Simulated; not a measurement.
# TiGe6Mo2: further runs on a relaxed guess, part 2 of 2

Aim: for this structure of TiGe6Mo2, see whether it has a gap, which orbitals make up the states near it and how charge is shared, tighten the relaxation and compute its phonons.

DFT PBE, scalar-relativistic, plane waves, PAW. The steps go on from the part before.

**3. A stricter relaxation, on the response runs' mesh and smearing**

input.yaml

```yaml
crystal:
  lattice:
    - [-1.6686710328, 1.6686710328, 12.635250883]
    - [1.6686710328, -1.6686710328, 12.635250883]
    - [1.6686710328, 1.6686710328, -12.635250883]
  atoms:
    - { symbol: Ti, position: [0.5, 0.5, 0.0] }
    - { symbol: Ge, position: [0.0559274409, 0.0559274409, 0.0] }
    - { symbol: Ge, position: [0.7206581876, 0.7206581876, 0.0] }
    - { symbol: Ge, position: [0.3863348894, 0.3863348894, 0.0] }
    - { symbol: Ge, position: [0.9440725591, 0.9440725591, 0.0] }
    - { symbol: Ge, position: [0.6136651106, 0.6136651106, 0.0] }
    - { symbol: Ge, position: [0.2793418124, 0.2793418124, 0.0] }
    - { symbol: Mo, position: [0.8318899071, 0.8318899071, 0.0] }
    - { symbol: Mo, position: [0.1681100929, 0.1681100929, 0.0] }
basis:
  ecutwfc: 420
kpoints:
  mp_grid: { grid: [16, 16, 16] }
hamiltonian:
  xc: pbe
scf:
  occupations: { method: fermi_dirac, width: 0.15 }
output:
  forces: true
  stress: true
  eigenvalues: true
  write_density: true
  write_potential: true
  elf: true
  volumetric_format: npy
relax:
  adjacent_minimum: "off"
  f_tol: 0.001
  max_steps: 60
  cell: { stress_tol: 0.01 }
```

The run is started by

```bash
$ dft run input.yaml --threads 4 --pin off --max-ram 8192MiB --backend cpu --events-out ev --progress --plain --runs-dir out
```

The program printed:

```text
Warning: RAYON_NUM_THREADS=4 ignored (pool sized by the plan → 4); use --threads N
basis.fft_grid_basis auto: the FFT boxes are laid along the combinations [[1, -1, 0], [0, 1, 0], [1, 0, 1]] of the cell's own vectors, 4.720, 12.854 and 3.337 Å long. The dense box has 32×90×24 points. Along the cell's own vectors, as sized, it would have 90×90×90, 10.55 times as many. Of the 16 symmetry operations that the crystal satisfies within crystal.symmetry.tolerance (time reversal apart; of a slab, those that keep its plane) the dense box along the cell's own vectors carries 16, and the one as laid loses 14 of those. basis.fft_grid_basis: typed keeps the cell's own vectors: state it where this run's energies or levels are differenced outside the engine with another run's, or held beside a run that keeps those vectors. Those combinations have planes normal to reciprocal vector 3, as the cell's own vectors have. Each planar average written beside output.write_density, output.write_potential has a row for each plane of the box: 24. The volumetric files lie along those combinations, not along the cell's own vectors: a cube or XSF file states them, and fields.json those of NumPy files.
band count auto-derived: 76 (N_el = 124.0; filled up to band 62; 75 by the electrons, moments and atoms)
Engine: dft, x86_64-unknown-linux-gnu
Pseudopotentials: kind: paw
Pseudopotential: Ti, paw, valence charge 12, recommended cutoff 420 eV (normal), Ti.paw
Pseudopotential: Ge, paw, valence charge 14, recommended cutoff 420 eV (normal), Ge.paw
Pseudopotential: Mo, paw, valence charge 14, recommended cutoff 420 eV (normal), Mo.paw
Functional definition: PBE
  parameter kappa = 0.804
  parameter beta = 0.06672455060314922
  exchange = pbe_x(kappa = kappa, mu = beta*pi^2/3)
  correlation = pbe_c(beta = beta)
Crystal: 9 atoms, lattice volume = 140.730 Å³
Basis set: ecut = 420 eV, 2743 PW (Γ), FFT grids on a1−a2, a2, a1+a3, exchange–correlation on 64×180×48 points (8 copies of the dense FFT grid, shifted against one another)
Bands: 76, of which v1, the nominal top of the filled ones, is band 62 counted from 1 (61 counted from 0)
Symmetry: 16 space group operations
Space group: I4/mmm (ITA 139), of the structure as read, at distance tolerance 5.2e-5 Å
k-points: 349 of 4096
Non-local potential: Ti, projectors of the file, l = 0: 3, l = 1: 2, l = 2: 3, l = 3: 1
Non-local potential: Ge, projectors of the file, l = 0: 2, l = 1: 2, l = 2: 3, l = 3: 1
Non-local potential: Mo, projectors of the file, l = 0: 3, l = 1: 2, l = 2: 2, l = 3: 1
PAW form: soft (Blöchl's): semilocal exchange-correlation on the pseudo side does not see the compensation charge
PAW one-centre angular grid: Ti, 590 points (default); XC on 64 Gauss nodes
PAW one-centre angular grid: Ge, 590 points (default); XC on 64 Gauss nodes
PAW one-centre angular grid: Mo, 590 points (default); XC on 64 Gauss nodes
Initial density: superposition of atomic densities (neutral atoms: chi_scale 0, normalization atom), corrected by the library's trained network
Initial wavefunctions: pseudopotential atomic-orbital guess
Functional: x = pbe(κ = 0.804, μ = 0.2195149727645171), c = pbe(β = 0.06672455060314922)
SCF iter   1: F=—  HF=-38183.490956 eV  |F-HF|=—  |Δ(HF+E_count)|=         —  Δρ=4.66e-3  dr2=3.59e-2  ethr=1.77e-3  ⟨swp⟩=5.5  Hψ=87874  notcnv=0  defer=1
preconditioner: auto → Kerker (q_TF=auto, 2.671 Å⁻¹)  [metal: Δε(μ)=0.008 eV  Ē_g=19.138 eV  σ=0.150 eV  W_gap=0.01  n_scr=46 (ndim 8)  ℏωp=31.3 eV  f_vac=0.000  D(μ)=3.16/eV (n_scr^D=16)]
SCF iter   2: F=—  HF=-38183.491995 eV  |F-HF|=—  |Δ(HF+E_count)|=   1.04e-3  Δρ=2.62e-3  dr2=1.13e-2  ethr=2.90e-5  ⟨swp⟩=2.0  Hψ=33429  notcnv=0
SCF iter   3: F=—  HF=-38183.491241 eV  |F-HF|=—  |Δ(HF+E_count)|=   7.55e-4  Δρ=4.24e-4  dr2=5.77e-4  ethr=9.15e-6  ⟨swp⟩=2.0  Hψ=30285  notcnv=0
SCF iter   4: F=—  HF=-38183.491129 eV  |F-HF|=—  |Δ(HF+E_count)|=   1.12e-4  Δρ=1.66e-4  dr2=8.30e-5  ethr=4.65e-7  ⟨swp⟩=2.0  Hψ=40951  notcnv=0
SCF iter   5: F=—  HF=-38183.491097 eV  |F-HF|=—  |Δ(HF+E_count)|=   3.12e-5  Δρ=6.72e-5  dr2=8.65e-6  ethr=6.70e-8  ⟨swp⟩=2.0  Hψ=41113  notcnv=0
SCF iter   6: F=—  HF=-38183.491097 eV  |F-HF|=—  |Δ(HF+E_count)|=   1.24e-7  Δρ=1.35e-5  dr2=1.14e-6  ethr=6.98e-9  ⟨swp⟩=2.0  Hψ=31061  notcnv=0
SCF iter   7: F=—  HF=-38183.491097 eV  |F-HF|=—  |Δ(HF+E_count)|=   2.94e-8  Δρ=3.80e-6  dr2=1.64e-7  ethr=9.18e-10  ⟨swp⟩=1.0  Hψ=26519  notcnv=0
SCF iter   8: F=-38183.491097 eV  HF=-38183.491097 eV  |F-HF|=3.20e-8  |Δ(HF+E_count)|=   5.81e-9  Δρ=2.12e-6  dr2=2.04e-8  ethr=8.06e-11  ⟨swp⟩=7.2  Hψ=134603  notcnv=0
SCF 1 converged in 8 iterations: F = -38183.491097 eV  dr2 = 2.04e-8
relax step   1: F+E_penalty+E_count = -38183.49109713 eV  Δ(F+E_penalty+E_count) = +0.000e0 eV  max|allowed force component| = 4.527e-2 eV/Å  Δτ_max = 0.0000 Å  P = +0.230 GPa  Ω = 140.730 Å³  (8 SCF iters, dr2 threshold 1.00e-7 eV, accepted)
[... 13 lines left out ...]
relax step   2: F+E_penalty+E_count = -38183.49135123 eV  Δ(F+E_penalty+E_count) = -2.541e-4 eV  max|allowed force component| = 1.152e-2 eV/Å  Δτ_max = 0.0062 Å  P = -0.186 GPa  Ω = 141.129 Å³  energy of the carried Pulay correction = -1.009e-4 eV  (6 SCF iters, dr2 threshold 1.79e-7 eV, accepted)
[... 10 lines left out ...]
relax step   3: F+E_penalty+E_count = -38183.49151449 eV  Δ(F+E_penalty+E_count) = -1.633e-4 eV  max|allowed force component| = 2.506e-3 eV/Å  Δτ_max = 0.0009 Å  P = +0.004 GPa  Ω = 140.943 Å³  energy of the carried Pulay correction = -5.390e-5 eV  (6 SCF iters, dr2 threshold 1.03e-7 eV, accepted)
[... 10 lines left out ...]
relax step   4: F+E_penalty+E_count = -38183.49151305 eV  Δ(F+E_penalty+E_count) = +1.445e-6 eV  max|allowed force component| = 3.551e-3 eV/Å  Δτ_max = 0.0008 Å  P = +0.007 GPa  Ω = 140.947 Å³  energy of the carried Pulay correction = -5.484e-5 eV  (7 SCF iters, dr2 threshold 3.92e-10 eV, rejected (line search))
[... 11 lines left out ...]
relax step   5: F+E_penalty+E_count = -38183.49151438 eV  Δ(F+E_penalty+E_count) = +1.123e-7 eV  max|allowed force component| = 1.282e-4 eV/Å  Δτ_max = 0.0004 Å  P = +0.000 GPa  Ω = 140.949 Å³  energy of the carried Pulay correction = -5.554e-5 eV  (7 SCF iters, accepted)
[... 17 lines left out ...]
relax step   6: F+E_penalty+E_count = -38183.49156730 eV  Δ(F+E_penalty+E_count) = -5.292e-5 eV  max|allowed force component| = 1.170e-4 eV/Å  Δτ_max = 0.0000 Å  P = -0.000 GPa  Ω = 140.949 Å³  stress off target by 7.33e-4 GPa  SCF on the basis re-selected at this cell (its energy is not comparable with the rows above)  (10 SCF iters)
basis re-selected at this cell: Δ(F+E_penalty+E_count) = -5.292e-5 eV, ΔP = -0.000 GPa vs the last step (what re-selecting the basis moved, of the pressure what is left beyond the Pulay correction that the steps carried, after the strain that the cell walked since its last selection, with what the two solves' SCF thresholds leave and, on support functions, any second-order correction that the steps lacked; it is no measure of the basis error at this ecutwfc). This SCF's stress stands 7.33e-4 GPa from its target on what of the cell is left free (relax.cell.stress_tol is 1.00e-2 GPa) and its largest allowed force component is 1.17e-4 eV/Å (relax.f_tol is 1.00e-3 eV/Å): within both
SCF converged after 10 iterations
Free energy (F): -38183.491567 eV
Harris-Foulkes:  -38183.491567 eV  (|F-HF|=7.28e-12)
Internal energy: -38183.245460 eV  (E = F + TS)
E sigma→0 (E₀):  -38183.368514 eV
Entropy (-TS):   -0.246107 eV (-27.345 meV/atom)
Fermi energy:    15.365108 eV
--- Per-component energies (eV) ---
  E_band       = -699.568601
  E_kinetic    = 1830.374772
  E_local      = -14330.382600  (includes V_loc(G=0)·N_el)
  E_nonlocal   = 2804.874302
  E_hartree    = 6152.203295
  E_xc         = -923.418059
  E_vxc        = -975.484456  (∫ρ·V_xc dr)
  E_paw        = -19568.502429  (= ΣΔE_a)
  E_vpaw       = -2333.359378  (= ΣTr[D̂ρ^β])
  E_aug_tail   = 0.002169  (compensation charges beyond the density's cutoff)
  E_ewald      = -14148.396910
  E_smearing   = -0.246107  (= −TS)
  E_closure    = -0.000000  (closes the sum)
  Σ components = -38183.491567   (vs F -38183.491567, Δ=0.00e0)
--- Forces (eV/Å), atoms counted from 1 ---
  atom   1  Ti    -0.00000000     0.00000000    -0.00000000
  atom   2  Ge     0.00000000     0.00000000     0.00008031
  atom   3  Ge     0.00000000     0.00000000     0.00011700
  atom   4  Ge     0.00000000    -0.00000000     0.00000337
  atom   5  Ge    -0.00000000     0.00000000    -0.00008031
  atom   6  Ge    -0.00000000     0.00000000    -0.00000337
  atom   7  Ge     0.00000000    -0.00000000    -0.00011700
  atom   8  Mo    -0.00000000     0.00000000     0.00000473
  atom   9  Mo    -0.00000000     0.00000000    -0.00000473
  max |Σ_I F_I| component: 2.39e-18 eV/Å
--- Stress (GPa, compression-positive) ---
       -0.000421       0.000000      -0.000000
        0.000000      -0.000421       0.000000
       -0.000000       0.000000       0.000733
  P = ⅓ Tr σ = -0.0000 GPa (-0.000 kbar)
--- Band table (eV; the first three rows and the last of 349) ---
  k-point 0: bands = ["-45.3878", "-45.3877", "-41.2121", "-19.5018", "-19.4970", "-19.4455", "-19.4455", "-19.4454", "-19.4454", "-17.5665", "-17.4287", "-17.4287", "-9.1074", "-9.0985", "-9.0915", "-9.0754", "-9.0754", "-9.0545", "-9.0137", "-9.0030", "-9.0030", "-8.9925", "-8.9923", "-8.9844", "-8.9821", "-8.9782", "-8.9660", "-8.9660", "-8.9628", "-8.9628", "-8.9551", "-8.9530", "-8.8885", "-8.8644", "-8.8598", "-8.8551", "-8.8551", "-8.8344", "-8.8332", "-8.8332", "-8.8312", "-8.8225", "2.4234", "3.2953", "3.4163", "6.3876", "6.7725", "10.1628", "10.6980", "12.8743", "12.9782", "13.5374", "13.5374", "14.0715", "14.2388", "14.2388", "14.7971", "14.8276", "14.9445", "14.9445", "15.9331", "15.9481", "16.5632", "16.5632", "16.6363", "16.6897", "16.8231", "16.8231", "17.2458", "18.2416", "18.8125", "19.3049", "19.3049", "20.0495", "20.0495", "20.5099"]
[... 3 lines left out ...]
--- Relaxed structure (5 steps of the walk, 4 accepted, 1 SCFs on fresh bases) ---
  F+E_penalty+E_count = -38183.49156730 eV   max|allowed force component| = 1.170e-4 eV/Å   (the final SCF, on the basis selected at the relaxed cell)
  cell:  # Å, volume = 140.9493 Å³
    - [-1.6695225510157297, 1.6695225510157297, 12.642072193293261]
    - [1.6695225510157297, -1.6695225510157297, 12.642072193293261]
    - [1.6695225510157297, 1.6695225510157297, -12.642072193293261]
  atoms:
    - { symbol: Ti, position: [0.49999999999999994, 0.49999999999999994, -9.892254194034714e-36] }
    - { symbol: Ge, position: [0.055692002604239295, 0.055692002604239295, -1.495808146524771e-35] }
    - { symbol: Ge, position: [0.7206669347404181, 0.7206669347404181, 2.9605281991922366e-35] }
    - { symbol: Ge, position: [0.3863703787347407, 0.3863703787347407, 4.837997482741112e-36] }
    - { symbol: Ge, position: [0.9443079973957604, 0.9443079973957604, -1.1363717593785436e-35] }
    - { symbol: Ge, position: [0.6136296212652591, 0.6136296212652591, 8.289371300248162e-36] }
    - { symbol: Ge, position: [0.2793330652595818, 0.2793330652595818, 3.615854788313681e-35] }
    - { symbol: Mo, position: [0.8318291953369836, 0.8318291953369836, -3.561469134770812e-36] }
    - { symbol: Mo, position: [0.16817080466301623, 0.16817080466301623, -2.4338296637943226e-35] }
```

Run time: 2.9 min. Hardware: 4 threads of Intel Xeon 6975P-C (Granite Rapids), shared host; peak memory 2.6 GiB.

Step by step:

| step | E - E(step 1) (eV/cell) | largest force component (eV/Å) | pressure (GPa) | volume (Å³) |
| --- | --- | --- | --- | --- |
| 1 | 0.0000 | 0.0453 | 0.23 | 140.73 |
| 2 | -0.0003 | 0.0115 | -0.19 | 141.13 |
| 3 | -0.0004 | 0.0025 | 0.00 | 140.94 |
| 4 | -0.0004 | 0.0036 | 0.01 | 140.95 |
| 5 | -0.0004 | 0.0001 | 0.00 | 140.95 |
| 6 | -0.0005 | 0.0001 | 0.00 | 140.95 |

Step 1 is the start. Step 6 repeats the geometry before it on a plane-wave basis chosen anew for that cell, so its energy need not be comparable with the rows above. Step 4 was tried and not accepted.

Lengths and angles in the start's conventional setting:

|  | before | after | change |
| --- | --- | --- | --- |
| a (Å) | 3.337 | 3.339 | +0.1 % |
| b (Å) | 3.337 | 3.339 | +0.1 % |
| c (Å) | 25.271 | 25.284 | +0.1 % |
| volume (Å³/atom) | 15.64 | 15.66 | +0.2 % |
| shortest distance (Å) | 2.704 | 2.706 | +0.1 % |
| space group (0.01 Å) | I4/mmm | I4/mmm | same |

Forces and stress were held to the start's 16 operations: a distortion of lower symmetry was not tested.

Axes a, b and c in the maps are those of this run's conventional cell (a, b, c = 3.339, 3.339, 25.284 Å).

Density in a lattice plane of the grid's cell (edges 3.34 and 25.28 Å, at 0.000 of the third edge), which holds Ti and Ge and Mo.

Ten even steps from ' ' (0.11 e/Å³) to '@' (40.63 e/Å³):
```
@@          
            
..          
            
            
..          
            
==          
            
::..      ..
            
==          
            
..          
            
            
..          
            
@@          
            
```
Columns run along the first of these edges and rows up along the second, over one cell in 6 and 20 even steps from the bottom left corner. Atoms in the plane (fractional): Ti at (0.00, 0.50), Ge at (0.00, 0.06), Ge at (0.00, 0.72), Ge at (0.00, 0.39), Ge at (0.00, 0.94), Ge at (0.00, 0.61), Ge at (0.00, 0.28), Mo at (0.00, 0.83), Mo at (0.00, 0.17).

ELF in the same plane.

Values, 12 rows by 6 columns:
```
0.30 0.37 0.27 0.09 0.27 0.37
0.30 0.70 0.17 0.35 0.17 0.70
0.35 0.40 0.25 0.08 0.25 0.39
0.32 0.36 0.38 0.35 0.38 0.36
0.38 0.42 0.27 0.09 0.27 0.42
0.00 0.60 0.13 0.36 0.13 0.60
0.38 0.42 0.27 0.09 0.27 0.42
0.32 0.36 0.38 0.35 0.38 0.36
0.35 0.39 0.25 0.08 0.25 0.40
0.30 0.70 0.17 0.35 0.17 0.70
0.30 0.37 0.27 0.09 0.27 0.37
0.33 0.35 0.37 0.36 0.37 0.35
```
Columns run along the first of these edges and rows up along the second, over one cell in 6 and 12 even steps from the bottom left corner. Atoms in the plane (fractional): Ti at (0.00, 0.50), Ge at (0.00, 0.06), Ge at (0.00, 0.72), Ge at (0.00, 0.39), Ge at (0.00, 0.94), Ge at (0.00, 0.61), Ge at (0.00, 0.28), Mo at (0.00, 0.83), Mo at (0.00, 0.17).

Both are smooth fields of the valence electrons: close to the nuclei they are not physical.

Outside the cores ELF peaks at 0.57 on the Ge–Ti line, 1.3 Å from Ge; 0.57 beside Ge, off the lines to its neighbours, 1.2 Å from Ge; 0.54 on the Ge–Mo line, 1.1 Å from Ge.

**4. Phonons at the zone centre**

input.yaml

```yaml
crystal:
  lattice:
    - [-1.669522551, 1.669522551, 12.6420721933]
    - [1.669522551, -1.669522551, 12.6420721933]
    - [1.669522551, 1.669522551, -12.6420721933]
  atoms:
    - { symbol: Ti, position: [0.5, 0.5, 0.0] }
    - { symbol: Ge, position: [0.0556920026, 0.0556920026, 0.0] }
    - { symbol: Ge, position: [0.7206669347, 0.7206669347, 0.0] }
    - { symbol: Ge, position: [0.3863703787, 0.3863703787, 0.0] }
    - { symbol: Ge, position: [0.9443079974, 0.9443079974, 0.0] }
    - { symbol: Ge, position: [0.6136296213, 0.6136296213, 0.0] }
    - { symbol: Ge, position: [0.2793330653, 0.2793330653, 0.0] }
    - { symbol: Mo, position: [0.8318291953, 0.8318291953, 0.0] }
    - { symbol: Mo, position: [0.1681708047, 0.1681708047, 0.0] }
basis:
  ecutwfc: 420
kpoints:
  mp_grid: { grid: [16, 16, 16] }
hamiltonian:
  xc: pbe
scf:
  occupations: { method: fermi_dirac, width: 0.15 }
output:
  eigenvalues: true
phonons:
  method: dfpt
  eigenvectors: true
```

The run is started by

```bash
$ dft run input.yaml --threads 4 --pin off --max-ram 8192MiB --backend cpu --events-out ev --progress --plain --runs-dir out
```

The program printed:

```text
Warning: RAYON_NUM_THREADS=4 ignored (pool sized by the plan → 4); use --threads N
band count auto-derived: 76 (N_el = 124.0; filled up to band 62; 75 by the electrons, moments and atoms)
zone centre: on kpoints.mp_grid the ground state, and the responses unless they are solved on pairs of k-points, stand on 621 of the mesh's 4096 k-points, reduced under 4 symmetry operations, with k and −k counted as one. Each operation leaves every solved displacement unchanged or reverses it
Engine: dft, x86_64-unknown-linux-gnu
Pseudopotentials: kind: paw
Pseudopotential: Ti, paw, valence charge 12, recommended cutoff 420 eV (normal), Ti.paw
Pseudopotential: Ge, paw, valence charge 14, recommended cutoff 420 eV (normal), Ge.paw
Pseudopotential: Mo, paw, valence charge 14, recommended cutoff 420 eV (normal), Mo.paw
Functional definition: PBE
  parameter kappa = 0.804
  parameter beta = 0.06672455060314922
  exchange = pbe_x(kappa = kappa, mu = beta*pi^2/3)
  correlation = pbe_c(beta = beta)
Crystal: 9 atoms, lattice volume = 140.949 Å³
Basis set: ecut = 420 eV, 2759 PW (Γ), exchange–correlation on 180×180×180 points (8 copies of the dense FFT grid, shifted against one another)
Bands: 76, of which v1, the nominal top of the filled ones, is band 62 counted from 1 (61 counted from 0)
Symmetry: 16 space group operations
k-points: 621 of 4096 (irreducible under 4 space group operations, time reversal used)
Non-local potential: Ti, projectors of the file, l = 0: 3, l = 1: 2, l = 2: 3, l = 3: 1
Non-local potential: Ge, projectors of the file, l = 0: 2, l = 1: 2, l = 2: 3, l = 3: 1
Non-local potential: Mo, projectors of the file, l = 0: 3, l = 1: 2, l = 2: 2, l = 3: 1
PAW form: soft (Blöchl's): semilocal exchange-correlation on the pseudo side does not see the compensation charge
PAW one-centre angular grid: Ti, 590 points (default); XC on 64 Gauss nodes
PAW one-centre angular grid: Ge, 590 points (default); XC on 64 Gauss nodes
PAW one-centre angular grid: Mo, 590 points (default); XC on 64 Gauss nodes
Initial density: superposition of atomic densities (neutral atoms: chi_scale 0, normalization atom), corrected by the library's trained network
Initial wavefunctions: pseudopotential atomic-orbital guess
Functional: x = pbe(κ = 0.804, μ = 0.2195149727645171), c = pbe(β = 0.06672455060314922)
SCF iter   1: F=—  HF=-38183.491430 eV  |F-HF|=—  |Δ(HF+E_count)|=         —  Δρ=4.73e-3  dr2=3.99e-2  ethr=1.77e-3  ⟨swp⟩=5.5  Hψ=156054  notcnv=0  defer=4
preconditioner: auto → Kerker (q_TF=auto, 2.671 Å⁻¹)  [metal: Δε(μ)=0.004 eV  Ē_g=19.130 eV  σ=0.150 eV  W_gap=0.01  n_scr=46 (ndim 8)  ℏωp=31.3 eV  f_vac=0.000  D(μ)=3.18/eV (n_scr^D=16)]
SCF iter   2: F=—  HF=-38183.492423 eV  |F-HF|=—  |Δ(HF+E_count)|=   9.93e-4  Δρ=2.65e-3  dr2=1.25e-2  ethr=3.22e-5  ⟨swp⟩=2.0  Hψ=59124  notcnv=0
SCF iter   3: F=—  HF=-38183.491662 eV  |F-HF|=—  |Δ(HF+E_count)|=   7.61e-4  Δρ=4.20e-4  dr2=5.69e-4  ethr=1.01e-5  ⟨swp⟩=2.0  Hψ=52571  notcnv=0
SCF iter   4: F=—  HF=-38183.491554 eV  |F-HF|=—  |Δ(HF+E_count)|=   1.08e-4  Δρ=1.66e-4  dr2=8.59e-5  ethr=4.59e-7  ⟨swp⟩=2.0  Hψ=72949  notcnv=0
SCF iter   5: F=—  HF=-38183.491519 eV  |F-HF|=—  |Δ(HF+E_count)|=   3.46e-5  Δρ=6.72e-5  dr2=9.38e-6  ethr=6.93e-8  ⟨swp⟩=2.0  Hψ=72962  notcnv=0
SCF iter   6: F=—  HF=-38183.491567 eV  |F-HF|=—  |Δ(HF+E_count)|=   4.79e-5  Δρ=1.37e-5  dr2=1.31e-6  ethr=7.57e-9  ⟨swp⟩=2.0  Hψ=54966  notcnv=0
SCF iter   7: F=—  HF=-38183.491567 eV  |F-HF|=—  |Δ(HF+E_count)|=   3.89e-8  Δρ=3.97e-6  dr2=1.79e-7  ethr=1.06e-9  ⟨swp⟩=1.0  Hψ=47189  notcnv=0
SCF iter   8: F=—  HF=-38183.491567 eV  |F-HF|=—  |Δ(HF+E_count)|=   6.38e-9  Δρ=2.27e-6  dr2=2.17e-8  ethr=1.44e-10  ⟨swp⟩=2.7  Hψ=80052  notcnv=0
SCF iter   9: F=—  HF=-38183.491567 eV  |F-HF|=—  |Δ(HF+E_count)|=   8.42e-9  Δρ=8.29e-7  dr2=4.68e-9  ethr=1.75e-11  ⟨swp⟩=2.0  Hψ=70933  notcnv=0
SCF iter  10: F=—  HF=-38183.491567 eV  |F-HF|=—  |Δ(HF+E_count)|=  4.95e-10  Δρ=3.14e-7  dr2=2.91e-10  ethr=3.77e-12  ⟨swp⟩=2.0  Hψ=60113  notcnv=0
SCF iter  11: F=-38183.491567 eV  HF=-38183.491567 eV  |F-HF|=7.28e-12  |Δ(HF+E_count)|=  7.28e-12  Δρ=6.85e-8  dr2=9.08e-12  ethr=1.00e-12  ⟨swp⟩=4.2  Hψ=188767  notcnv=0
SCF 1 converged in 11 iterations: F = -38183.491567 eV  dr2 = 9.08e-12
DFPT response loops at Γ: preconditioner auto → Kerker (q_TF=auto, 2.671 Å⁻¹) (partly filled bands, converged f_vac=0.000); β = 1.00, the filter's whole step (`scf.mixing.beta` (0.50) is not read by the response loops under this deck's `scf.mixing.preconditioner`; to damp them name `kerker` or `kerker_dos`, under which they read `scf.mixing.beta`, and type it under 1.00, their step now; both keys bind the ground state too); Broyden in place of MSR1
the run's response loops start from zero, take more passes and end by a threshold: the memory limit or budget leaves too little room for the subspace of the ground state's own states beside the solves, or none could be made (phonons.method)
```

Wall time 39 min (4 threads of Intel Xeon 6975P-C (Granite Rapids), shared host).

It was stopped at the time limit.

**5. Summary of results**

This closing draws on all 2 parts.

| quantity | value |
| --- | --- |
| gap | none (metal) |
| states at the Fermi level | 2.56 per eV per cell |
| Bader charges | Ti +1.14, Ge -0.51 to -0.17, Mo +0.33 e |

**Reading.** Bands cross the Fermi level: a metal at this level of theory. Of the projected weight within 0.25 eV of the Fermi level, the largest part is Mo 4d (46 %) and Ti 3d (31 %). Bader charges reach 1.1 e, so charge transfer in this metal is strong.
